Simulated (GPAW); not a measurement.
Write an ASE script for GPAW 26.7.0 that does the following.

- Task: relaxation of cell and atoms
- Functional: M06-L
- Dispersion: D4
- Potentials or basis: GPAW PAW data sets (gpaw-data 1.2.1)
- Cutoff: 800 eV
- Basis: pw
- k mesh: 8 × 8 × 5
- Occupations: fermi-dirac, width 0.05 eV
- Spin: no spin polarisation
- Maxiter: 150
- Optimizer: BFGS
- Fmax: 0.02 eV/Å
- Max steps: 100

The structure of LiRh lies in POSCAR:

```
LiRh
1.0
    2.6523004602      0.0000000000      0.0000000000
   -1.3261502301      2.2969595770      0.0000000000
    0.0000000000      0.0000000000      4.3266044100
Rh Li
1 1
Direct
    0.6666666667      0.3333333333      0.0000000000
    0.0000000000      0.0000000000      0.5000000000
```

The cell comes from a database or a generator and needn't be the stable form of this composition.

The input as run:

run.py

```python
from ase.calculators.mixing import SumCalculator
from ase.filters import FrechetCellFilter
from ase.io import read, write
from ase.optimize import BFGS
from dftd4.ase import DFTD4
from gpaw import GPAW, PW

atoms = read('POSCAR')

calc = GPAW(mode=PW(800),
            xc='M06-L',
            kpts={'size': (8, 8, 5), 'gamma': True},
            occupations={'name': 'fermi-dirac', 'width': 0.05},
            nbands=18,
            convergence={'density': 1e-05, 'energy': 1e-05},
            maxiter=150,
            txt='gpaw.txt')
atoms.calc = SumCalculator([calc, DFTD4(method='m06l')])
opt = BFGS(FrechetCellFilter(atoms), trajectory='relax.traj', logfile='-')
done = opt.run(fmax=0.02, steps=100)
calc.write('gs.gpw')
write('result.traj', atoms)
print('Converged:', done)
print('Cell:', atoms.cell.cellpar().round(4))
print('Volume:', round(atoms.get_volume(), 4))
print(atoms.get_scaled_positions().round(5))
```

Potentials or basis: GPAW PAW data sets (gpaw-data 1.2.1), pw.

Launch:

```bash
$ OMP_NUM_THREADS=1 python run.py
```

It gave:

The relaxed volume is 13.29 Å³/atom, the relaxed cell is a = 2.663 Å, b = 2.663 Å, c = 4.330 Å, α = 90.00°, β = 90.00°, γ = 120.00° and the space group after relaxing (to 0.05 Å) is P-6m2 (No. 187). The energy gained by relaxing is 0.7 meV/atom and the ionic steps are 3. The pressure after relaxing is 0.0 GPa. The band gap on the k mesh is none (metal or under the smearing width) and the dispersion energy per atom is -0.053 eV.

Caveat: the real-space grid changes only in steps as the cell moves; the PAW data sets were made with another functional, which shifts forces and pressure a little; pairwise dispersion overbinds metals, which lowers pressure and volume.

It took 4.6 min on 1 thread of Arm Neoverse V2, on a shared host, peak memory 0.48 GiB.
